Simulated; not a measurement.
# Si3H6S: one molecule under many settings

How do the results and run time of Si3H6S respond when the settings are drawn wide?

Computed with an electronic-structure code, Gaussian basis. Level: the settings change from run to run.

**1. The geometry**

The geometry comes from an earlier relaxation with PBE0-D4 in a triple-zeta def2 set; it is a stationary point, not always the lowest conformer.

SMILES `[SiH3][SiH]1[SiH2]S1`, 10 atoms, charge 0, spin multiplicity 1.

Atoms are counted from 1 here; the program's logs count them from 0.

Bond lengths: Si1–Si2 2.327 Å, Si1–H5 1.487 Å, Si1–H6 1.488 Å, Si1–H7 1.485 Å, Si2–Si3 2.250 Å, Si2–S4 2.167 Å, Si2–H8 1.486 Å, Si3–S4 2.144 Å, Si3–H9 1.482 Å, Si3–H10 1.482 Å. Angles: Si2–Si1–H5 110.7°, Si2–Si1–H6 110.2°, Si2–Si1–H7 108.0°, H5–Si1–H6 108.9°, H5–Si1–H7 109.5°, H6–Si1–H7 109.6°, Si1–Si2–Si3 121.3°, Si1–Si2–S4 113.7°, Si1–Si2–H8 115.9°, Si3–Si2–S4 58.0°, Si3–Si2–H8 119.5°, S4–Si2–H8 113.8°, Si2–Si3–S4 59.0°, Si2–Si3–H9 122.0°, Si2–Si3–H10 122.1°, S4–Si3–H9 115.3°, S4–Si3–H10 115.2°, H9–Si3–H10 111.9° and more.

**2. MP2/aug-cc-pVTZ**

Options: density fitting with def2-universal-jkfit, correlated electrons set to all.

File in.yaml:

```yaml
crystal:
  periodic: [false, false, false]
  atoms:
    - {symbol: Si, position_ang: [-1.249601, 1.477316, 0.091448]}
    - {symbol: Si, position_ang: [0.115799, -0.171120, -0.822253]}
    - {symbol: Si, position_ang: [1.506274, -1.385484, 0.464847]}
    - {symbol: S, position_ang: [-0.383436, -2.176434, -0.169400]}
    - {symbol: H, position_ang: [-2.625566, 1.387490, -0.465073]}
    - {symbol: H, position_ang: [-0.695597, 2.825422, -0.207348]}
    - {symbol: H, position_ang: [-1.294841, 1.272107, 1.561662]}
    - {symbol: H, position_ang: [0.377081, -0.062563, -2.281498]}
    - {symbol: H, position_ang: [1.636662, -1.146653, 1.921520]}
    - {symbol: H, position_ang: [2.696325, -2.071182, -0.090905]}
basis:
  gaussian: {orbitals: aug-cc-pVTZ, fitting: {mean_field: def2-universal-jkfit}}
hamiltonian: {xc: {name: HF}}
correlation: {method: mp2, electrons: all}
output: {forces: true}
```

Run with:

```
$ dft run in.yaml --threads 2 --pin off --events-out ev --progress --plain --max-ram 4352MiB
```

What it wrote, shortened:

```text
Functional definition: HF
  name "HF"
  cite "Fock, Z. Phys. 61, 126 (1930) doi:10.1007/BF01340294"
  parent pbe
[...]
620 factors; integrals over basis functions are off by at most 1.1e0 eV
[...]
mean field -34501.39237095 eV, -1267.9027837488 hartree, gradient 1.4e-6 eV, S^2 0.000000; 0 other end points of the search recorded, 0 dependent functions left out
reference -34501.39237095 eV, -1267.9027837488 hartree; 32, 32 occupied and 306, 306 virtual orbitals, 620 factors
second order -21.22292950 eV of doubles, -0.00000000 eV of singles
[...]
Total energy: -34522.61530045 eV, -1268.6827120223 hartree
Atom 0 at    -1.249601     1.477316     0.091448 Å, force    -0.101077     0.081534     0.035839 eV/Å
Atom 1 at     0.115799    -0.171120    -0.822253 Å, force     0.079188     0.140302    -0.143508 eV/Å
Atom 2 at     1.506274    -1.385484     0.464847 Å, force     0.237601     0.045119     0.117357 eV/Å
Atom 3 at    -0.383436    -2.176434    -0.169400 Å, force    -0.107103    -0.108080     0.004494 eV/Å
Atom 4 at    -2.625566     1.387490    -0.465073 Å, force     0.187930     0.001069     0.078149 eV/Å
Atom 5 at    -0.695597     2.825422    -0.207348 Å, force    -0.062580    -0.181526     0.044258 eV/Å
Atom 6 at    -1.294841     1.272107     1.561662 Å, force     0.015177     0.018067    -0.193831 eV/Å
Atom 7 at     0.377081    -0.062563    -2.281498 Å, force    -0.041013    -0.029493     0.192629 eV/Å
Atom 8 at     1.636662    -1.146653     1.921520 Å, force    -0.023610    -0.051309    -0.219163 eV/Å
Atom 9 at     2.696325    -2.071182    -0.090905 Å, force    -0.184514     0.084316     0.083777 eV/Å
Dipole moment:     0.170182     0.266557     0.012487 e Å
```

Wall time 21 s (2 threads of Arm Neoverse V1, shared host); peak memory 0.81 GiB.

Largest force 0.269 eV/Å, dipole 1.52 D.

**3. B3LYP5/def2-TZVPD**

Options: density fitting with def2-universal-jkfit, the search for lower states set to off.

Changes to in.yaml since step 2:

```diff
@@ -14,5 +14,5 @@
 basis:
-  gaussian: {orbitals: aug-cc-pVTZ, fitting: {mean_field: def2-universal-jkfit}}
-hamiltonian: {xc: {name: HF}}
-correlation: {method: mp2, electrons: all}
+  gaussian: {orbitals: def2-TZVPD, fitting: {mean_field: def2-universal-jkfit}}
+hamiltonian: {xc: {name: B3LYP5}}
+scf: {lower_state_search: off}
 output: {forces: true}
```

The command is unchanged.

What it wrote, shortened:

```text
Functional definition: B3LYP5
  name "B3LYP5"
  cite "Stephens, Devlin, Chabalowski & Frisch, J. Phys. Chem. 98, 11623 (1994) doi:10.1021/j100096a001"
  cite "Becke, Phys. Rev. A 38, 3098 (1988) doi:10.1103/PhysRevA.38.3098"
  cite "Lee, Yang & Parr, Phys. Rev. B 37, 785 (1988) doi:10.1103/PhysRevB.37.785"
  cite "Vosko, Wilk & Nusair, Can. J. Phys. 58, 1200 (1980) doi:10.1139/p80-159"
[...]
620 factors; integrals over basis functions are off by at most 6.2e-1 eV
[...]
mean field -34563.34528518 eV, -1270.1795113535 hartree, gradient 3.0e-6 eV, S^2 0.000000; 0 other end points of the search recorded, 0 dependent functions left out
[...]
reference -34563.34561758 eV, -1270.1795235689 hartree; 32, 32 occupied and 197, 197 virtual orbitals, 620 factors
Total energy: -34563.34561758 eV, -1270.1795235689 hartree
[...]
Atom 1 at     0.115799    -0.171120    -0.822253 Å, force     0.061295     0.169875    -0.193965 eV/Å
Atom 2 at     1.506274    -1.385484     0.464847 Å, force     0.301835    -0.002996     0.137740 eV/Å
Atom 3 at    -0.383436    -2.176434    -0.169400 Å, force    -0.225946    -0.307705    -0.003634 eV/Å
Atom 4 at    -2.625566     1.387490    -0.465073 Å, force     0.052509     0.016128     0.031148 eV/Å
Atom 5 at    -0.695597     2.825422    -0.207348 Å, force    -0.034245    -0.048045     0.018964 eV/Å
Atom 6 at    -1.294841     1.272107     1.561662 Å, force    -0.008756     0.025973    -0.065088 eV/Å
Atom 7 at     0.377081    -0.062563    -2.281498 Å, force    -0.015543     0.005760     0.049409 eV/Å
Atom 8 at     1.636662    -1.146653     1.921520 Å, force     0.015676    -0.023965    -0.063456 eV/Å
Atom 9 at     2.696325    -2.071182    -0.090905 Å, force    -0.043345     0.025483     0.045067 eV/Å
Dipole moment:     0.167735     0.265164     0.009244 e Å
Checks for a lower state left out: stability, starts, cluster_reference, orbital_swaps, neighbouring_geometries, increment
```

It took 3.8 s on 2 threads of Arm Neoverse V1, shared host; peak memory 0.35 GiB.

Largest force 0.382 eV/Å, dipole 1.51 D.

**4. wPBEh/aug-cc-pVDZ**

Options: atoms shaken by 0.03 Å.

File in.yaml:

```yaml
crystal:
  periodic: [false, false, false]
  atoms:
    - {symbol: Si, position_ang: [-1.186106, 1.528442, 0.060626]}
    - {symbol: Si, position_ang: [0.097013, -0.209899, -0.852267]}
    - {symbol: Si, position_ang: [1.464367, -1.322864, 0.430496]}
    - {symbol: S, position_ang: [-0.395263, -2.227210, -0.097730]}
    - {symbol: H, position_ang: [-2.610135, 1.363596, -0.476119]}
    - {symbol: H, position_ang: [-0.695534, 2.822240, -0.213384]}
    - {symbol: H, position_ang: [-1.310601, 1.292188, 1.530467]}
    - {symbol: H, position_ang: [0.389558, -0.126646, -2.245787]}
    - {symbol: H, position_ang: [1.679273, -1.103359, 1.924950]}
    - {symbol: H, position_ang: [2.658621, -2.059571, -0.058263]}
basis:
  gaussian: {orbitals: aug-cc-pVDZ}
hamiltonian: {xc: {name: wPBEh}}
```

Same command.

What it wrote, shortened:

```text
Functional definition: wPBEh
  name "wPBEh"
  cite "Heyd, Scuseria & Ernzerhof, J. Chem. Phys. 118, 8207 (2003) doi:10.1063/1.1564060"
  cite "Krukau, Vydrov, Izmaylov & Scuseria, J. Chem. Phys. 125, 224106 (2006) doi:10.1063/1.2404663"
  cite "Heyd & Scuseria, J. Chem. Phys. 120, 7274 (2004) doi:10.1063/1.1668634"
  cite "Ernzerhof & Perdew, J. Chem. Phys. 109, 3313 (1998) doi:10.1063/1.476928"
  cite "Perdew, Burke & Ernzerhof, Phys. Rev. Lett. 77, 3865 (1996) doi:10.1103/PhysRevLett.77.3865"
  parent pbe
[...]
1785 factors; their error is unknown
232 factors; integrals over basis functions are off by at most 8.1e-7 eV
[...]
mean field -34554.33347818 eV, -1269.8483335548 hartree, gradient 2.7e-5 eV, S^2 0.000000; 0 other end points of the search recorded, 0 dependent functions left out
reference -34554.33356147 eV, -1269.8483366154 hartree; 32, 32 occupied and 130, 130 virtual orbitals, 1785 factors
Total energy: -34554.33356147 eV, -1269.8483366154 hartree
```

Run time: 6 s. Hardware: 2 threads of Arm Neoverse V1, shared host; peak memory 0.48 GiB.

**5. PBE0/cc-pVDZ**

Set apart from the defaults: D3(BJ) dispersion, relativity set to scalar.

File in.yaml:

```yaml
crystal:
  periodic: [false, false, false]
  atoms:
    - {symbol: Si, position_ang: [-1.249601, 1.477316, 0.091448]}
    - {symbol: Si, position_ang: [0.115799, -0.171120, -0.822253]}
    - {symbol: Si, position_ang: [1.506274, -1.385484, 0.464847]}
    - {symbol: S, position_ang: [-0.383436, -2.176434, -0.169400]}
    - {symbol: H, position_ang: [-2.625566, 1.387490, -0.465073]}
    - {symbol: H, position_ang: [-0.695597, 2.825422, -0.207348]}
    - {symbol: H, position_ang: [-1.294841, 1.272107, 1.561662]}
    - {symbol: H, position_ang: [0.377081, -0.062563, -2.281498]}
    - {symbol: H, position_ang: [1.636662, -1.146653, 1.921520]}
    - {symbol: H, position_ang: [2.696325, -2.071182, -0.090905]}
basis:
  gaussian: {orbitals: cc-pVDZ}
hamiltonian: {xc: {name: PBE0}, dispersion: d3bj, pseudopotentials: {relativity: scalar}}
output: {forces: true}
```

Launched as before.

What it wrote, shortened:

```text
Functional definition: PBE0
  name "PBE0"
  cite "Adamo & Barone, J. Chem. Phys. 110, 6158 (1999) doi:10.1063/1.478522"
  cite "Perdew, Burke & Ernzerhof, Phys. Rev. Lett. 77, 3865 (1996) doi:10.1103/PhysRevLett.77.3865"
  parent pbe
[...]
999 factors; integrals over basis functions are off by at most 1.2e-3 eV
[...]
mean field -34623.05931690 eV, -1272.3739615435 hartree, gradient 4.4e-5 eV, S^2 0.000000; 0 other end points of the search recorded, 0 dependent functions left out
[...]
reference -34623.05934987 eV, -1272.3739627550 hartree; 32, 32 occupied and 70, 70 virtual orbitals, 999 factors
Total energy: -34623.33714041 eV, -1272.3841713693 hartree
Relativity: scalar
Atom 0 at    -1.249601     1.477316     0.091448 Å, force     0.060475    -0.075578    -0.035089 eV/Å
Atom 1 at     0.115799    -0.171120    -0.822253 Å, force    -0.002471     0.384374    -0.058929 eV/Å
Atom 2 at     1.506274    -1.385484     0.464847 Å, force     0.310694     0.112535     0.111394 eV/Å
Atom 3 at    -0.383436    -2.176434    -0.169400 Å, force    -0.466758    -0.512515    -0.009106 eV/Å
Atom 4 at    -2.625566     1.387490    -0.465073 Å, force    -0.188032    -0.020523    -0.083207 eV/Å
Atom 5 at    -0.695597     2.825422    -0.207348 Å, force     0.081041     0.186900    -0.042960 eV/Å
Atom 6 at    -1.294841     1.272107     1.561662 Å, force    -0.003228    -0.031690     0.207534 eV/Å
Atom 7 at     0.377081    -0.062563    -2.281498 Å, force     0.042550     0.003416    -0.198759 eV/Å
Atom 8 at     1.636662    -1.146653     1.921520 Å, force     0.001447     0.047279     0.207409 eV/Å
Atom 9 at     2.696325    -2.071182    -0.090905 Å, force     0.164283    -0.094199    -0.098287 eV/Å
Dipole moment:     0.180907     0.282001     0.014137 e Å
```

Run time: 3.4 s. Hardware: 2 threads of Arm Neoverse V1, shared host.

Largest force 0.693 eV/Å, dipole 1.61 D.

**6. LC-wPBE/def2-mTZVPP**

Changes to in.yaml since step 5:

```diff
@@ -14,4 +14,3 @@
 basis:
-  gaussian: {orbitals: cc-pVDZ}
-hamiltonian: {xc: {name: PBE0}, dispersion: d3bj, pseudopotentials: {relativity: scalar}}
-output: {forces: true}
+  gaussian: {orbitals: def2-mTZVPP}
+hamiltonian: {xc: {name: LC-wPBE}}
```

The command is unchanged.

What it wrote, shortened:

```text
Functional definition: LC-wPBE
  name "LC-wPBE"
  cite "Vydrov & Scuseria, J. Chem. Phys. 125, 234109 (2006) doi:10.1063/1.2409292"
  cite "Heyd & Scuseria, J. Chem. Phys. 120, 7274 (2004) doi:10.1063/1.1668634"
  cite "Ernzerhof & Perdew, J. Chem. Phys. 109, 3313 (1998) doi:10.1063/1.476928"
  cite "Perdew, Burke & Ernzerhof, Phys. Rev. Lett. 77, 3865 (1996) doi:10.1103/PhysRevLett.77.3865"
  parent pbe
[...]
1328 factors; their error is unknown
576 factors; integrals over basis functions are off by at most 5.7e-6 eV
[...]
mean field -34556.48968036 eV, -1269.9275725232 hartree, gradient 3.2e-5 eV, S^2 0.000000; 0 other end points of the search recorded, 0 dependent functions left out
reference -34556.48968037 eV, -1269.9275725235 hartree; 32, 32 occupied and 106, 106 virtual orbitals, 1328 factors
Total energy: -34556.48968037 eV, -1269.9275725235 hartree
```

It took 3 s on 2 threads of Arm Neoverse V1, shared host; peak memory 0.27 GiB.

[end of part 1 of 2]
